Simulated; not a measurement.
# Al2O3: scans of the energy surface

Aim: for Al2O3, disturb the structure and relax it again and break the symmetry and see whether a relaxation comes back.

Computed with an electronic-structure code (DFT LDA, scalar-relativistic, plane waves, PAW, unless a step's input says otherwise).

2 further runs of the same task are left out: 1 that didn't finish, 1 set aside as unsound or not needed.

**1. The system as given**

Symmetry: Cmcm, No. 63, orthorhombic system. The conventional cell has a = 2.640 Å, b = 8.789 Å, c = 6.850 Å, α = 90.00°, β = 90.00°, γ = 90.00°. Al (site symmetry 2/m) has 6 O at 1.86 to 1.94 Å as nearest neighbours. Al (site symmetry m2m) is surrounded by 6 O at 1.85 to 2.03 Å. O (site symmetry m) has 4 Al at 1.86 to 2.03 Å as nearest neighbours. Around O (site symmetry m2m) lie 4 Al at 1.85 to 1.94 Å.

Structure file:

```cif
data_structure
_symmetry_space_group_name_H-M 'Cmcm'
_symmetry_Int_Tables_number 63
_cell_length_a 2.6399
_cell_length_b 8.7891
_cell_length_c 6.8504
_cell_angle_alpha 90.000
_cell_angle_beta 90.000
_cell_angle_gamma 90.000
_cell_volume 158.95
loop_
_atom_site_label
_atom_site_type_symbol
_atom_site_symmetry_multiplicity
_atom_site_Wyckoff_symbol
_atom_site_fract_x
_atom_site_fract_y
_atom_site_fract_z
_atom_site_occupancy
Al1 Al 4 a 0.00000 0.00000 0.00000 1
Al2 Al 4 c 0.50000 0.25244 0.25000 1
O1 O 8 f 0.00000 0.36388 0.42352 1
O2 O 4 c 0.00000 0.10418 0.25000 1
```

It goes back to an entry of the Materials Project, which need not be the stable form.

It is the result of an earlier relaxation at this level (volume 7.95 Å³/atom; gap on the mesh: 4.87 eV).

**2. The reference: the undisturbed cell on the scan's mesh**

Input file input.yaml:

```yaml
crystal:
  lattice:
    - [1.3199567671, -4.3945328002, 0.0]
    - [1.3199567671, 4.3945328002, 0.0]
    - [0.0, 0.0, 6.850440153]
  atoms:
    - { symbol: Al, position: [0.0, 0.0, 0.5] }
    - { symbol: Al, position: [0.2475594777, 0.7524405223, 0.75] }
    - { symbol: Al, position: [0.7524405223, 0.2475594777, 0.25] }
    - { symbol: Al, position: [0.0, 0.0, 0.0] }
    - { symbol: O, position: [0.6361152298, 0.3638847702, 0.9235214306] }
    - { symbol: O, position: [0.895822806, 0.104177194, 0.75] }
    - { symbol: O, position: [0.3638847702, 0.6361152298, 0.0764785694] }
    - { symbol: O, position: [0.3638847702, 0.6361152298, 0.4235214306] }
    - { symbol: O, position: [0.104177194, 0.895822806, 0.25] }
    - { symbol: O, position: [0.6361152298, 0.3638847702, 0.5764785694] }
basis:
  ecutwfc: 420
kpoints:
  mp_grid: { grid: [8, 8, 4] }
hamiltonian:
  xc: lda
scf:
  occupations: { method: gaussian, width: 0.05 }
output:
  forces: true
  stress: true
  eigenvalues: true
```

On the command line:

```
dft run input.yaml --threads 2 --pin off --max-ram 5120MiB --backend cpu --events-out ev --progress --plain --runs-dir out
```

What it wrote, cut to the lines that bear on the results:

```text
Warning: RAYON_NUM_THREADS=2 ignored (pool sized by the plan → 2); use --threads N
[...]
Pseudopotentials: kind: paw
Pseudopotential: Al, paw, valence charge 3, recommended cutoff 420 eV (normal), Al.paw
Pseudopotential: O, paw, valence charge 6, recommended cutoff 420 eV (normal), O.paw
Functional definition: SPW92
[...]
Crystal: 10 atoms, lattice volume = 79.473 Å³
Basis set: ecut = 420 eV, 1581 PW (Γ)
Bands: 34, of which v1, the nominal top of the filled ones, is band 24 counted from 1 (23 counted from 0)
Symmetry: 8 space group operations
Space group: Cmcm (ITA 63), of the structure as read, at distance tolerance 4.3e-5 Å
k-points: 63 of 256
[...]
E sigma→0 (E₀):  -5397.188757 eV
Fermi energy:    11.983149 eV
[...]
--- Forces (eV/Å), atoms counted from 1 ---
  atom   1  Al    -0.00000000    -0.00000000     0.00000000
  atom   2  Al     0.00000000    -0.00077113     0.00000000
  atom   3  Al     0.00000000     0.00077113     0.00000000
  atom   4  Al    -0.00000000    -0.00000000     0.00000000
  atom   5  O      0.00000000    -0.00182772    -0.00104697
  atom   6  O      0.00000000     0.00102462     0.00000000
  atom   7  O      0.00000000     0.00182772     0.00104697
  atom   8  O      0.00000000     0.00182772    -0.00104697
[...]
--- Stress (GPa, compression-positive) ---
       -0.002653       0.000000       0.000000
        0.000000       0.014213       0.000000
        0.000000       0.000000       0.027761
  P = ⅓ Tr σ = 0.0131 GPa (0.131 kbar)
--- Band table (eV; the first three rows and the last of 63) ---
[...]
```

Run time: 8.1 s. Hardware: 2 threads of Intel Xeon Platinum 8259CL at 2.50GHz (Skylake/Cascade Lake), shared host; peak memory 0.47 GiB.

The reference gives a free energy of -5397.1888 eV, pressure 0.01 GPa, largest force 0.002 eV/Å and gap on the mesh 4.87 eV.

**3. Variant: mp_grid.shift [0.5, 0.5, 0.5], n_extra_bands 32**

input.yaml: that of step 2 with these lines changed.

```diff
@@ -19,3 +19,3 @@
 kpoints:
-  mp_grid: { grid: [8, 8, 4] }
+  mp_grid: { grid: [8, 8, 4], shift: [0.5, 0.5, 0.5] }
 hamiltonian:
@@ -24,5 +24,6 @@
   occupations: { method: gaussian, width: 0.05 }
+  n_extra_bands: 32
 output:
   forces: true
+  eigenvalues: true
   stress: true
-  eigenvalues: true
```

On the command line:

```
dft run input.yaml --threads 2 --pin off --max-ram 5120MiB --backend cpu --events-out ev --progress --plain --runs-dir out
```

What it wrote, cut to the lines that bear on the results:

```text
Warning: RAYON_NUM_THREADS=2 ignored (pool sized by the plan → 2); use --threads N
scf.n_extra_bands = 32 over 24 filled bands (N_el = 48.0): the run solves 56 bands
[...]
Pseudopotentials: kind: paw
Pseudopotential: Al, paw, valence charge 3, recommended cutoff 420 eV (normal), Al.paw
Pseudopotential: O, paw, valence charge 6, recommended cutoff 420 eV (normal), O.paw
Functional definition: SPW92
[...]
Crystal: 10 atoms, lattice volume = 79.473 Å³
[...]
  atom   5  O      0.00000000    -0.00173578    -0.00107736
  atom   6  O      0.00000000     0.00098902     0.00000000
  atom   7  O      0.00000000     0.00173578     0.00107736
  atom   8  O      0.00000000     0.00173578    -0.00107736
[...]
--- Stress (GPa, compression-positive) ---
        0.000060       0.000000       0.000000
        0.000000       0.017528       0.000000
        0.000000       0.000000       0.031317
  P = ⅓ Tr σ = 0.0163 GPa (0.163 kbar)
--- Band table (eV; the first three rows and the last of 40) ---
[...]
```

Wall time 3.5 s (2 threads of Intel Xeon Platinum 8259CL at 2.50GHz (Skylake/Cascade Lake), shared host); peak memory 0.47 GiB.

| run | ending | energy change | pressure (GPa) | gap (eV) | force (eV/Å) | cycles | time |
| --- | --- | --- | --- | --- | --- | --- | --- |
| step 2 | converged | 0 | 0.0 | 4.87 | 0.00 | 6 | 8.1 s |
| variant | converged | 0.0 meV/atom | 0.0 | 5.18 | 0.00 | 6 | 3.5 s |

Changing the k-point mesh and band count moves the energy by 0.0 meV/atom, and the gap on the mesh goes from 4.87 to 5.18 eV. Sampling errors of the energy have no fixed sign. A gap read on a mesh depends on which points the mesh holds, and a coarse mesh shifts the density too. Cost: 3.5 s against 8.1 s.

**4. The disturbance**

All atoms moved at random, sigma 0.25 Å a component. Displacements in the unstrained cell, with the mean shift removed:

| atom | ux (Å) | uy (Å) | uz (Å) |
| --- | --- | --- | --- |
| Al1 | 0.351 | 0.374 | -0.183 |
| Al2 | 0.089 | -0.158 | 0.138 |
| Al3 | -0.303 | -0.358 | -0.003 |
| Al4 | -0.390 | 0.345 | 0.191 |
| O5 | -0.175 | 0.151 | -0.007 |
| O6 | -0.005 | -0.561 | -0.030 |
| O7 | -0.160 | -0.039 | 0.222 |
| O8 | 0.493 | -0.017 | -0.220 |
| O9 | 0.095 | 0.137 | -0.043 |
| O10 | 0.005 | 0.124 | -0.065 |

**5. The disturbed cell, one point**

Input file input.yaml:

```yaml
crystal:
  lattice:
    - [1.3199567671, -4.3945328002, 0.0]
    - [1.3199567671, 4.3945328002, 0.0]
    - [0.0, 0.0, 6.850440153]
  atoms:
    - { symbol: Al, position: [0.0902493082, 0.1754295215, 0.4732458567] }
    - { symbol: Al, position: [0.2992446399, 0.7682737648, 0.7700730438] }
    - { symbol: Al, position: [0.6782624904, 0.0919490299, 0.249556604] }
    - { symbol: Al, position: [-0.1870275501, -0.1084733421, 0.0279275037] }
    - { symbol: O, position: [0.5528362656, 0.3149081794, 0.9224914252] }
    - { symbol: O, position: [0.9576494018, 0.0384567662, 0.7456569587] }
    - { symbol: O, position: [0.3075993364, 0.5709028376, 0.1089123847] }
    - { symbol: O, position: [0.5524827567, 0.8209224302, 0.3913920112] }
    - { symbol: O, position: [0.1246406431, 0.947547943, 0.2437826443] }
    - { symbol: O, position: [0.624062708, 0.3800828694, 0.5669615677] }
basis:
  ecutwfc: 420
kpoints:
  mp_grid: { grid: [8, 8, 4] }
hamiltonian:
  xc: lda
scf:
  occupations: { method: gaussian, width: 0.05 }
output:
  forces: true
  stress: true
  eigenvalues: true
```

On the command line:

```
dft run input.yaml --threads 2 --pin off --max-ram 5120MiB --backend cpu --events-out ev --progress --plain --runs-dir out
```

What it wrote, cut to the lines that bear on the results:

```text
Warning: RAYON_NUM_THREADS=2 ignored (pool sized by the plan → 2); use --threads N
[...]
Pseudopotentials: kind: paw
Pseudopotential: Al, paw, valence charge 3, recommended cutoff 420 eV (normal), Al.paw
Pseudopotential: O, paw, valence charge 6, recommended cutoff 420 eV (normal), O.paw
Functional definition: SPW92
[...]
Crystal: 10 atoms, lattice volume = 79.473 Å³
Basis set: ecut = 420 eV, 1581 PW (Γ)
[...]
  atom   5  O      0.55362769    -4.17848051     1.05543282
  atom   6  O     -0.47081496     8.60922535     1.02662030
  atom   7  O    -10.64581221     6.85644184    -0.62162918
  atom   8  O    -19.08797856   -13.58385463    28.35805994
[...]
--- Stress (GPa, compression-positive) ---
       74.805161      -2.280111     -18.975210
       -2.280111      24.001012     -30.597702
      -18.975209     -30.597703     108.311727
  P = ⅓ Tr σ = 69.0393 GPa (690.393 kbar)
--- Band table (eV; the first three rows and the last of 132) ---
[...]
```

Run time: 14 s. Hardware: 2 threads of Intel Xeon Platinum 8259CL at 2.50GHz (Skylake/Cascade Lake), shared host; peak memory 0.54 GiB.

**6. Changing settings: occupations.width 0.3, lower_state_search light**

input.yaml: that of step 5 with these lines changed.

```diff
@@ -23,6 +23,7 @@
 scf:
-  occupations: { method: gaussian, width: 0.05 }
+  occupations: { method: gaussian, width: 0.3 }
+  lower_state_search: light
 output:
   forces: true
+  eigenvalues: true
   stress: true
-  eigenvalues: true
```

On the command line:

```
dft run input.yaml --threads 2 --pin off --max-ram 5120MiB --backend cpu --events-out ev --progress --plain --runs-dir out
```

What it wrote, cut to the lines that bear on the results:

```text
Warning: RAYON_NUM_THREADS=2 ignored (pool sized by the plan → 2); use --threads N
[...]
Pseudopotentials: kind: paw
Pseudopotential: Al, paw, valence charge 3, recommended cutoff 420 eV (normal), Al.paw
Pseudopotential: O, paw, valence charge 6, recommended cutoff 420 eV (normal), O.paw
Functional definition: SPW92
[...]
Crystal: 10 atoms, lattice volume = 79.473 Å³
Basis set: ecut = 420 eV, 1581 PW (Γ)
[...]
  atom   5  O      0.55314725    -4.17640907     1.05520100
  atom   6  O     -0.47070402     8.60771374     1.02501334
  atom   7  O    -10.64513156     6.85628750    -0.62074856
  atom   8  O    -19.08762841   -13.58430293    28.35786019
[...]
--- Stress (GPa, compression-positive) ---
       74.826130      -2.280108     -18.973756
       -2.280108      24.051634     -30.597314
      -18.973755     -30.597315     108.305710
  P = ⅓ Tr σ = 69.0612 GPa (690.612 kbar)
--- Band table (eV; the first three rows and the last of 132) ---
[...]
```

Run time: 14 s. Hardware: 2 threads of Intel Xeon Platinum 8259CL at 2.50GHz (Skylake/Cascade Lake), shared host; peak memory 0.56 GiB.

| run | ending | energy change | pressure (GPa) | gap (eV) | force (eV/Å) | cycles | time |
| --- | --- | --- | --- | --- | --- | --- | --- |
| step 5 | converged | 0 | 69.0 | 0.65 | 43.44 | 7 | 14 s |
| variant | converged | +0.1 meV/atom (σ→0) | 69.1 | 0.65 | 43.44 | 7 | 14 s |


(Continued in part 2 of 4.)
